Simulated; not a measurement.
# Monolayer Te2Mo with one Te vacancy in a 2 × 2 cell: simulated STM, part 2 of 3

Aim: relax monolayer Te2Mo with one Te vacancy in a 2 × 2 cell, then simulate its STM images at several biases.

DFT PBE+D3(BJ), scalar-relativistic, plane waves, PAW.

## (4) Relaxing the atoms

Contents of input.yaml:

```yaml
crystal:
  lattice:
    - [7.0080061936, 0.0, 0.0]
    - [-3.5040030968, 6.0691113936, 0.0]
    - [0.0, 0.0, 21.6338122528]
  atoms:
    - { symbol: Te, position: [0.3333333333, 0.1666666667, 0.4160154435] }
    - { symbol: Te, position: [0.3333333333, 0.6666666667, 0.4160154435] }
    - { symbol: Te, position: [0.8333333333, 0.1666666667, 0.4160154435] }
    - { symbol: Te, position: [0.8333333333, 0.6666666667, 0.4160154435] }
    - { symbol: Mo, position: [0.1666666667, 0.3333333333, 0.4999998307], spin: 0.5 }
    - { symbol: Mo, position: [0.1666666667, 0.8333333333, 0.4999998307], spin: 0.5 }
    - { symbol: Mo, position: [0.6666666667, 0.3333333333, 0.4999998307], spin: 0.5 }
    - { symbol: Mo, position: [0.6666666667, 0.8333333333, 0.4999998307] }
    - { symbol: Te, position: [0.3333333333, 0.6666666667, 0.5839845565] }
    - { symbol: Te, position: [0.8333333333, 0.1666666667, 0.5839845565] }
    - { symbol: Te, position: [0.8333333333, 0.6666666667, 0.5839845565] }
basis:
  ecutwfc: 420.0
  fft_grid_basis: typed
kpoints:
  mp_grid: { grid: [6, 6, 1] }
hamiltonian:
  xc: pbe
  dispersion: d3bj
  pseudopotentials: { kind: paw }
scf:
  occupations: { method: gaussian, width: 0.05 }
output:
  forces: true
  eigenvalues: true
  populations: true
efield:
  axis: 3
  dipole_correction: true
  ramp_width: 0.04
magnetization:
  spin_polarized: true
relax:
  adjacent_minimum: "off"
  f_tol: 0.04
  max_steps: 40
```

The run is started by

```sh
$ dft run input.yaml --threads 4 --pin off --max-ram 8847MiB --backend cpu --events-out ev --progress --plain --runs-dir out
```

Standard output:

```text
Warning: RAYON_NUM_THREADS=4 ignored (pool sized by the plan → 4); use --threads N
Engine: dft, aarch64-unknown-linux-gnu
Pseudopotentials: kind: paw
Pseudopotential: Te, paw, valence charge 16, recommended cutoff 420 eV (normal), Te.paw
Pseudopotential: Mo, paw, valence charge 14, recommended cutoff 420 eV (normal), Mo.paw
Functional definition: PBE
  parameter kappa = 0.804
  parameter beta = 0.06672455060314922
  exchange = pbe_x(kappa = kappa, mu = beta*pi^2/3)
  correlation = pbe_c(beta = beta)
Crystal: 11 atoms, lattice volume = 920.137 Å³
Basis set: ecut = 420 eV, 18007 PW (Γ), exchange–correlation on 96×96×300 points (8 copies of the dense FFT grid, shifted against one another)
Bands: 102, of which v1, the nominal top of the filled ones, is band 84 counted from 1 (83 counted from 0)
Symmetry: 6 space group operations
k-points: 7 of 36 (time reversal used)
Non-local potential: Te, projectors of the file, l = 0: 2, l = 1: 2, l = 2: 2, l = 3: 2
Non-local potential: Mo, projectors of the file, l = 0: 3, l = 1: 2, l = 2: 2, l = 3: 1
PAW form: soft (Blöchl's): semilocal exchange-correlation on the pseudo side does not see the compensation charge
PAW one-centre angular grid: Te, 590 points (default); XC on 64 Gauss nodes
PAW one-centre angular grid: Mo, 590 points (default); XC on 64 Gauss nodes
Initial density: superposition of atomic densities (neutral atoms: chi_scale 0, normalization atom)
Starting moments: Σ|m| = 1.5 μB on 3 of 11 sites
Initial wavefunctions: pseudopotential atomic-orbital guess
Functional: x = pbe(κ = 0.804, μ = 0.2195149727645171), c = pbe(β = 0.06672455060314922)
SCF iter   1: F=—  HF=-68691.124645 eV  |F-HF|=—  |Δ(HF+E_count)|=         —  Δρ=1.42e-2 (↑1.42e-2 ↓1.20e-2)  dr2=8.78e0  dr2_m=4.41e-2  M=0.307 μB ∫|m|=1.203 μB  β_m=0.38  ethr=3.10e-3  p=-0.000 e·Å  D=-3.04e-7 V/Å  ΔV_dip=0.00 eV  dr2_dipole=9.44e-4  V_vac-E_F(+/−)=5.38/5.38 eV  ⟨swp⟩=9.8  Hψ=6237  notcnv=0  defer=8
Mixer restart at iter 1: flushing history
efield: sawtooth ramp at fractional position 0.9800 (placed from the atoms, in the widest stretch of the axis that holds none; the zero of the levels goes with the place), width 0.0400; the density the first Hamiltonian is built on has a dipole p = -0.000 e·Å; the dipole correction subtracts the counter field D = -3.04e-7 V/Å, which shifts the + side's vacuum level by +0.00 eV against the − side's; the planar-averaged density in the ramp window peaks in size at 3.1e-6 e/Å³
preconditioner: auto → Resta (q_TF=auto, 2.055 Å⁻¹)  ε∞=2.9  [insulator: Δε(μ)=0.106 eV  Ē_g=7.148 eV  σ=0.050 eV  W_gap=0.75  n_scr=134 (ndim 8)  ℏωp=9.9 eV  f_vac=0.655  D(μ)=5.42/eV (n_scr^D=6)  ε∞_Penn≈2.9  vacuum switching on, ρ_ref=3.7e-3 e/Å³]
spin=Collinear: Resta preconditioning applied to the charge; magnetization (m = ρ↑ − ρ↓) channel mixes plain (no charge-response kernel on spin).
SCF iter   2: F=—  HF=-68689.194389 eV  |F-HF|=—  |Δ(HF+E_count)|=    1.93e0  Δρ=7.79e-3 (↑7.79e-3 ↓6.93e-3)  dr2=3.60e0  dr2_m=1.85e-2  M=0.341 μB ∫|m|=1.140 μB  β_m=0.44  ethr=3.10e-3  p=-0.007 e·Å  D=-1.39e-3 V/Å  ΔV_dip=0.03 eV  dr2_dipole=1.96e-3  V_vac-E_F(+/−)=5.29/5.26 eV  ⟨swp⟩=2.4  Hψ=2052  notcnv=0  defer=168  κ⁻¹=1.0e0(r=1)
density mixer auto → broyden: gapped, with many states about μ (density of states about μ 0.66 of a free-electron gas's, 134 screened modes)
SCF iter   3: F=—  HF=-68688.634117 eV  |F-HF|=—  |Δ(HF+E_count)|=   5.60e-1  Δρ=5.81e-3 (↑5.81e-3 ↓5.07e-3)  dr2=1.36e0  dr2_m=1.19e-2  M=0.178 μB ∫|m|=1.009 μB  β_m=0.45  ethr=2.15e-3  p=-0.018 e·Å  D=-3.49e-3 V/Å  ΔV_dip=0.08 eV  dr2_dipole=3.28e-4  V_vac-E_F(+/−)=5.04/4.96 eV  ⟨swp⟩=2.2  Hψ=1607  notcnv=0  defer=168  κ⁻¹=2.1e-1(r=2)
SCF iter   4: F=—  HF=-68688.339194 eV  |F-HF|=—  |Δ(HF+E_count)|=   2.95e-1  Δρ=2.32e-3 (↑2.30e-3 ↓2.32e-3)  dr2=1.54e-1  dr2_m=3.59e-3  M=0.107 μB ∫|m|=0.824 μB  β_m=0.52  ethr=8.07e-4  p=-0.028 e·Å  D=-5.58e-3 V/Å  ΔV_dip=0.12 eV  dr2_dipole=1.08e-4  V_vac-E_F(+/−)=4.80/4.68 eV  ⟨swp⟩=2.3  Hψ=1933  notcnv=0  defer=167  κ⁻¹=1.2e-2(r=3)
SCF iter   5: F=—  HF=-68688.376769 eV  |F-HF|=—  |Δ(HF+E_count)|=         —  Δρ=1.65e-3 (↑1.65e-3 ↓1.46e-3)  dr2=2.95e-2  dr2_m=1.26e-2  M=0.002 μB ∫|m|=0.271 μB  β_m=0.30  ethr=9.19e-5  p=-0.021 e·Å  D=-4.16e-3 V/Å  ΔV_dip=0.09 eV  dr2_dipole=1.80e-4  V_vac-E_F(+/−)=4.64/4.55 eV  ⟨swp⟩=2.1  Hψ=2076  notcnv=0  defer=165  κ⁻¹=1.2e-2(r=3)
SCF iter   6: F=—  HF=-68688.372630 eV  |F-HF|=—  |Δ(HF+E_count)|=   4.14e-3  Δρ=1.07e-3 (↑1.07e-3 ↓9.93e-4)  dr2=9.43e-3  dr2_m=6.47e-3  M=0.002 μB ∫|m|=0.226 μB  β_m=0.30  ethr=1.76e-5  p=-0.025 e·Å  D=-4.95e-3 V/Å  ΔV_dip=0.11 eV  dr2_dipole=5.23e-5  V_vac-E_F(+/−)=4.61/4.51 eV  ⟨swp⟩=1.8  Hψ=1574  notcnv=0  defer=165  κ⁻¹=7.7e-4(r=4)
SCF iter   7: F=—  HF=-68688.371381 eV  |F-HF|=—  |Δ(HF+E_count)|=   1.25e-3  Δρ=4.74e-4 (↑4.67e-4 ↓4.74e-4)  dr2=1.61e-3  dr2_m=1.60e-3  M=0.001 μB ∫|m|=0.146 μB  β_m=0.30  ethr=5.61e-6  p=-0.019 e·Å  D=-3.80e-3 V/Å  ΔV_dip=0.08 eV  dr2_dipole=1.01e-4  V_vac-E_F(+/−)=4.56/4.48 eV  ⟨swp⟩=2.1  Hψ=1946  notcnv=0  defer=165  κ⁻¹=3.9e-4(r=5)
SCF iter   8: F=—  HF=-68688.371698 eV  |F-HF|=—  |Δ(HF+E_count)|=   3.16e-4  Δρ=2.78e-4 (↑2.75e-4 ↓2.78e-4)  dr2=4.63e-4  dr2_m=4.99e-4  M=0.001 μB ∫|m|=0.103 μB  β_m=0.50  ethr=9.57e-7  p=-0.021 e·Å  D=-4.18e-3 V/Å  ΔV_dip=0.09 eV  dr2_dipole=1.94e-6  V_vac-E_F(+/−)=4.55/4.46 eV  ⟨swp⟩=2.0  Hψ=1901  notcnv=0  defer=165  κ⁻¹=1.8e-5(r=6)
SCF iter   9: F=—  HF=-68688.372287 eV  |F-HF|=—  |Δ(HF+E_count)|=   5.89e-4  Δρ=9.56e-5 (↑9.56e-5 ↓8.42e-5)  dr2=6.96e-5  dr2_m=4.84e-5  M=0.000 μB ∫|m|=0.039 μB  β_m=0.43  ethr=2.75e-7  p=-0.020 e·Å  D=-3.98e-3 V/Å  ΔV_dip=0.09 eV  dr2_dipole=4.24e-7  V_vac-E_F(+/−)=4.53/4.45 eV  ⟨swp⟩=2.1  Hψ=2608  notcnv=0  defer=165  κ⁻¹=8.7e-7(r=7)
SCF iter  10: F=—  HF=-68688.372369 eV  |F-HF|=—  |Δ(HF+E_count)|=   8.22e-5  Δρ=5.16e-5 (↑3.19e-5 ↓5.16e-5)  dr2=4.44e-5  dr2_m=9.61e-6  M=0.000 μB ∫|m|=0.015 μB  β_m=0.41  ethr=4.15e-8  p=-0.021 e·Å  D=-4.04e-3 V/Å  ΔV_dip=0.09 eV  dr2_dipole=5.66e-7  V_vac-E_F(+/−)=4.53/4.44 eV  ⟨swp⟩=2.9  Hψ=2669  notcnv=0  defer=165  κ⁻¹=1.2e-7(r=8)
SCF iter  11: F=—  HF=-68688.372382 eV  |F-HF|=—  |Δ(HF+E_count)|=   1.24e-5  Δρ=2.50e-5 (↑2.50e-5 ↓1.34e-5)  dr2=1.79e-5  dr2_m=9.76e-7  M=-0.000 μB ∫|m|=0.005 μB  β_m=0.30  ethr=2.64e-8  p=-0.020 e·Å  D=-3.99e-3 V/Å  ΔV_dip=0.09 eV  dr2_dipole=8.90e-8  V_vac-E_F(+/−)=4.53/4.44 eV  ⟨swp⟩=2.0  Hψ=2552  notcnv=0  defer=165  κ⁻¹=6.6e-7(r=8)
SCF iter  12: F=—  HF=-68688.372382 eV  |F-HF|=—  |Δ(HF+E_count)|=   3.58e-7  Δρ=7.43e-6 (↑6.57e-6 ↓7.43e-6)  dr2=6.79e-7  dr2_m=2.52e-7  M=-0.000 μB ∫|m|=0.002 μB  β_m=0.72  ethr=1.07e-8  p=-0.020 e·Å  D=-3.99e-3 V/Å  ΔV_dip=0.09 eV  dr2_dipole=1.03e-8  V_vac-E_F(+/−)=4.53/4.44 eV  ⟨swp⟩=2.0  Hψ=1908  notcnv=0  defer=165  κ⁻¹=1.9e-6(r=8)
SCF iter  13: F=-68688.372383 eV  HF=-68688.372383 eV  |F-HF|=3.51e-8  |Δ(HF+E_count)|=   6.88e-7  Δρ=3.65e-6 (↑3.65e-6 ↓2.90e-6)  dr2=2.18e-7  dr2_m=4.43e-8  M=-0.000 μB ∫|m|=0.001 μB  ethr=4.04e-10  p=-0.020 e·Å  D=-4.00e-3 V/Å  ΔV_dip=0.09 eV  dr2_dipole=1.15e-9  V_vac-E_F(+/−)=4.53/4.44 eV  ⟨swp⟩=12.3  Hψ=6705  notcnv=0
WARN: the starting moments were not kept: the SCF closed with an absolute magnetisation of 9.8e-4 μB, where they sum to 1.5 μB in size (3 sites). That is at most 0.1 of that sum. Measured as dr2_m measures the in/out step, that magnetisation stands 5.5e-8 eV from none, at or under the dr2_threshold of 4.0e-5 eV: it is no larger than a step whose dr2_m would equal this threshold. The system may hold no moment; this SCF shows only that its start led to no more than that. To try another start: raise the starting moments (crystal.atoms[].spin, magnetization.per_species, magnetization.initial_magnetization, or on a non-collinear deck that types none of these the spinor_matrix: blocks that start its atoms; where the total moment is fixed, keep their sum and leave initial_magnetization as it is; typed ones take the place of any that the run laid by itself, positive ones on a crystal's lanthanoids without a Hubbard term where scf.initial_density.shell_occupations: [] is typed) or, if the notice of its spin-set hold's release reads "site moments contracting" or "site moments show no strong build", lengthen the hold (scf.mixing.spin_hold: { on: { confirm: 4 } }). Each may lead to a state that holds a moment. A second SCF, from the converged charge density, with the starting moments and any scf.initial_density.shell_occupations laid on it anew, would have followed, and was not run: the deck does not ask for one (magnetization.retry_lost_moments is false, the default). To let it run, set magnetization.retry_lost_moments: true and run the deck again, where that key's refused combinations let it; where memory then withholds it, that run's warning says so.
WARN: dispersion: an atom stands within reach of a switch of its C6 between two reference coordination numbers of its element: through that C6 alone, e_disp changes by 0.025 eV or more while the distances to its neighbours run over a stretch of 0.05 Å that contains this geometry (sites counted from 0 in the run's list of atoms or, in a supercell that it derives, in that cell's: here a list of 11) — site 4 (Mo): coordination number 6.686 (about 6.35 to 7.02 with every neighbour 0.05 Å farther or nearer), switch near 6.499 between the references 11.056 (weight 1.00) and 1.942 (weight 0.00), e_disp changing by some 0.16 eV; site 5 (Mo): coordination number 6.686 (about 6.35 to 7.02 with every neighbour 0.05 Å farther or nearer), switch near 6.499 between the references 11.056 (weight 1.00) and 1.942 (weight 0.00), e_disp changing by some 0.16 eV; site 6 (Mo): coordination number 6.686 (about 6.35 to 7.02 with every neighbour 0.05 Å farther or nearer), switch near 6.499 between the references 11.056 (weight 1.00) and 1.942 (weight 0.00), e_disp changing by some 0.16 eV; some 0.48 eV in sum. This is how the published method behaves, and the energy and the forces stay consistent. Where you compare this geometry's total energy with another's, compare their components.e_disp too, and, where the geometries are yours to choose, keep both on one side of the switch, which a site's coordination number tells: a relaxation that ends in reach of it can search the other side under relax.adjacent_minimum: search, except where no move that the cell, the constraints and the symmetry allow carries the atom there
SCF 1 converged in 13 iterations: F = -68688.372383 eV  dr2 = 2.18e-7
relax step   1: F+E_penalty+E_count = -68688.37238285 eV  Δ(F+E_penalty+E_count) = +0.000e0 eV  max|allowed force component| = 6.886e-1 eV/Å  Δτ_max = 0.0000 Å  (13 SCF iters, dr2 threshold 4.00e-5 eV, accepted)
[... 22 lines left out ...]
relax step   2: F+E_penalty+E_count = -68688.23878504 eV  Δ(F+E_penalty+E_count) = +1.336e-1 eV  max|allowed force component| = 1.635e0 eV/Å  Δτ_max = 0.1964 Å  (10 SCF iters, dr2 threshold 2.96e-5 eV, rejected (line search))
[... 22 lines left out ...]
relax step   3: F+E_penalty+E_count = -68688.49397339 eV  Δ(F+E_penalty+E_count) = -1.216e-1 eV  max|allowed force component| = 1.524e-1 eV/Å  Δτ_max = 0.0959 Å  (13 SCF iters, accepted)
[... 18 lines left out ...]
relax step   4: F+E_penalty+E_count = -68688.49549598 eV  Δ(F+E_penalty+E_count) = -1.523e-3 eV  max|allowed force component| = 1.744e-1 eV/Å  Δτ_max = 0.0506 Å  (11 SCF iters, accepted)
[... 15 lines left out ...]
relax step   5: F+E_penalty+E_count = -68688.49795857 eV  Δ(F+E_penalty+E_count) = -2.463e-3 eV  max|allowed force component| = 1.051e-2 eV/Å  Δτ_max = 0.0231 Å  (8 SCF iters, dr2 threshold 1.90e-6 eV, accepted)
[... 11 lines left out ...]
relax step   6: F+E_penalty+E_count = -68688.49795855 eV  Δ(F+E_penalty+E_count) = +1.640e-8 eV  max|allowed force component| = 1.053e-2 eV/Å  Δτ_max = 0.0000 Å  (3 SCF iters, accepted)
SCF converged after 3 iterations
Stability not checked: this state was not tested for a lower state beside it, because the mixer in use, unlike msr1, does not test its closes by its own steps (another_mixer; see scf.mixing.algorithm and scf.lower_state_search)
Magnetization: -0.0000 μB (84.0000 up, 84.0000 down)
Absolute magnetization: 0.0000 μB (∫|ρ↑−ρ↓|, with the PAW one-centre terms)
Spin contamination: 0.0000 ħ² per cell (⟨S²⟩ above its minimum at these occupations)
Per-site moments (μB) at R_I (Å): [(1.0762262851640922e-7, 1.1091765862597267), (-1.3806593018642102e-7, 1.120475288520055), (-1.3806593013402753e-7, 1.1204752885200546), (-1.3806593018531447e-7, 1.1204752885200548), (-6.678375228020516e-7, 1.1091765862597267), (-6.67837522764306e-7, 1.109176586259727), (-6.678375227772602e-7, 1.109176586259727), (4.9374040773548244e-6, 1.1185636644544825), (-2.0621100687593915e-7, 1.1185636644544825), (-2.0621100678362926e-7, 1.1185636644544834), (-2.062110068771172e-7, 1.1185636644544827)]
Free energy (F): -68688.497959 eV
Harris-Foulkes:  -68688.497959 eV  (|F-HF|=9.04e-8)
Internal energy: -68688.497956 eV  (E = F + TS)
E sigma→0 (E₀):  -68688.497957 eV
Entropy (-TS):   -0.000003 eV (-0.000 meV/atom)
Fermi energy:    0.660103 eV
Dipole field:    D = -0.005427 V/Å  (p = -0.027595 e·Å, saw-weighted, corrected)
Work function:   Φ+ = 4.5196 eV   Φ− = 4.4022 eV
Levels:          The Fermi level and band energies are counted from a zero that moves with the ramp; work functions are not
--- Per-component energies (eV) ---
  E_band       = -4106.219659
  E_kinetic    = 3025.815901
  E_local      = -135134.115325  (includes V_loc(G=0)·N_el)
  E_nonlocal   = -1594.892354
  E_hartree    = 67238.943497
  E_xc         = -1600.652505
  E_vxc        = -1640.529583  (∫ρ·V_xc dr)
  E_paw        = -45445.045715  (= ΣΔE_a)
  E_vpaw       = -3240.253158  (= ΣTr[D̂ρ^β])
  E_aug_tail   = -0.001100  (compensation charges beyond the density's cutoff)
  E_efield     = 0.000075  (sawtooth field / dipole correction)
  E_vefield    = -0.157438  (∫n·V_field dr)
  E_ewald      = 44825.482503
  E_disp       = -4.032933  (pairwise vdW)
  E_smearing   = -0.000003  (= −TS)
  E_closure    = 0.000000  (closes the sum)
  Σ components = -68688.497959   (vs F -68688.497959, Δ=0.00e0)
--- Forces (eV/Å), atoms counted from 1 ---
  atom   1  Te     0.00000000    -0.00000000     0.00487403
  atom   2  Te     0.00911940     0.00526509    -0.00387022
  atom   3  Te     0.00000000    -0.01053017    -0.00387022
  atom   4  Te    -0.00911940     0.00526509    -0.00387022
  atom   5  Mo     0.00489284    -0.00282488     0.00210051
  atom   6  Mo     0.00000000     0.00564976     0.00210051
  atom   7  Mo    -0.00489284    -0.00282488     0.00210051
  atom   8  Mo     0.00000000    -0.00000000     0.00221420
  atom   9  Te    -0.00302381    -0.00174579    -0.00062541
  atom  10  Te     0.00000000     0.00349159    -0.00062541
  atom  11  Te     0.00302381    -0.00174579    -0.00062541
  max |Σ_I F_I| component: 9.71e-5 eV/Å
--- Band table (eV; the first three rows and the last of 14) ---
  k-point 0 ↑: bands = ["-60.4512", "-60.4064", "-60.3978", "-60.3978", "-36.4301", "-36.4268", "-36.4268", "-36.4119", "-36.4119", "-36.4002", "-36.3606", "-36.3536", "-36.3536", "-36.3449", "-36.3449", "-36.3448", "-36.3134", "-36.3063", "-36.3063", "-36.2160", "-36.2020", "-36.2020", "-36.1989", "-36.1989", "-36.1878", "-36.1878", "-36.1704", "-36.1687", "-36.1598", "-36.1598", "-36.1441", "-36.1441", "-36.1274", "-36.1268", "-36.1268", "-36.1107", "-36.1059", "-36.1059", "-36.1002", "-34.6291", "-34.6291", "-34.5524", "-34.5162", "-34.5023", "-34.5023", "-34.4946", "-34.4732", "-34.4705", "-34.4705", "-34.3433", "-34.3433", "-12.2820", "-11.2323", "-10.4164", "-10.4164", "-10.2294", "-9.9932", "-9.9932", "-5.2794", "-4.9725", "-4.9725", "-4.6065", "-4.3113", "-3.5278", "-3.5278", "-3.0326", "-3.0326", "-2.5747", "-1.8638", "-1.6106", "-1.6106", "-1.5721", "-1.3138", "-1.3138", "-1.1089", "-1.1089", "-0.7935", "-0.4069", "-0.4069", "-0.2171", "-0.2171", "-0.2143", "-0.0925", "0.4200", "1.4784", "1.4784", "1.7761", "1.7761", "2.0635", "2.1283", "2.3981", "2.3981", "3.4281", "3.4281", "3.5680", "3.5680", "3.8729", "3.8729", "4.0562", "4.0733", "4.3753", "4.6271"]
[... 3 lines left out ...]
--- Relaxed structure (6 steps of the walk, 5 accepted, 0 SCFs on fresh bases) ---
  F+E_penalty+E_count = -68688.49795855 eV   max|allowed force component| = 1.053e-2 eV/Å
  atoms:
    - { symbol: Te, position: [0.3333333333333333, 0.16666666666666669, 0.41249571803743545] }
    - { symbol: Te, position: [0.3259753189494901, 0.6629876594747451, 0.4179263262680978] }
    - { symbol: Te, position: [0.8370123405252549, 0.17402468105050994, 0.4179263262680978] }
    - { symbol: Te, position: [0.837012340525255, 0.6629876594747451, 0.4179263262680978] }
    - { symbol: Mo, position: [0.17564593432118236, 0.32435406567881764, 0.4997927228470037] }
    - { symbol: Mo, position: [0.1756459343211823, 0.8512918686423647, 0.4997927228470037] }
    - { symbol: Mo, position: [0.6487081313576353, 0.32435406567881764, 0.4997927228470037] }
    - { symbol: Mo, position: [0.6666666666666666, 0.8333333333333334, 0.49987803662682373] }
    - { symbol: Te, position: [0.3338146870647634, 0.6669073435323818, 0.5834946214301454] }
    - { symbol: Te, position: [0.8330926564676182, 0.16618531293523667, 0.5834946214301454] }
    - { symbol: Te, position: [0.8330926564676182, 0.6669073435323818, 0.5834946214301454] }
--- Löwdin populations: 11 sites ---
  site symbol       q [e]    m [muB]
     0     Te     15.8839     0.0000
     1     Te     15.8438    -0.0000
     2     Te     15.8438    -0.0000
     3     Te     15.8438    -0.0000
     4     Mo     14.0159    -0.0000
     5     Mo     14.0159    -0.0000
     6     Mo     14.0159    -0.0000
     7     Mo     14.0781     0.0000
     8     Te     15.8953    -0.0000
     9     Te     15.8953    -0.0000
    10     Te     15.8953    -0.0000
  spilling = 0.004600 (of n_electrons = 168.000000)
```

Wall time 8.2 min (4 threads of Arm Neoverse N1, shared host); peak memory 2.6 GiB.

Relaxation path:

```
step  E - E(step 1) (eV/cell)  largest force component (eV/Å)
   1                   0.0000                          0.6886
   2                   0.1336                          1.6348
   3                  -0.1216                          0.1524
   4                  -0.1231                          0.1744
   5                  -0.1256                          0.0105
   6                  -0.1256                          0.0105
```

Step 1 is the start. Step 2 was tried and not accepted.

Read from this run: gap on the mesh 0.27 eV (a mesh can miss band crossings, so it may be none); dipole along +c -0.028 e·Å per cell.

(Part 2 of 3 ends here.)
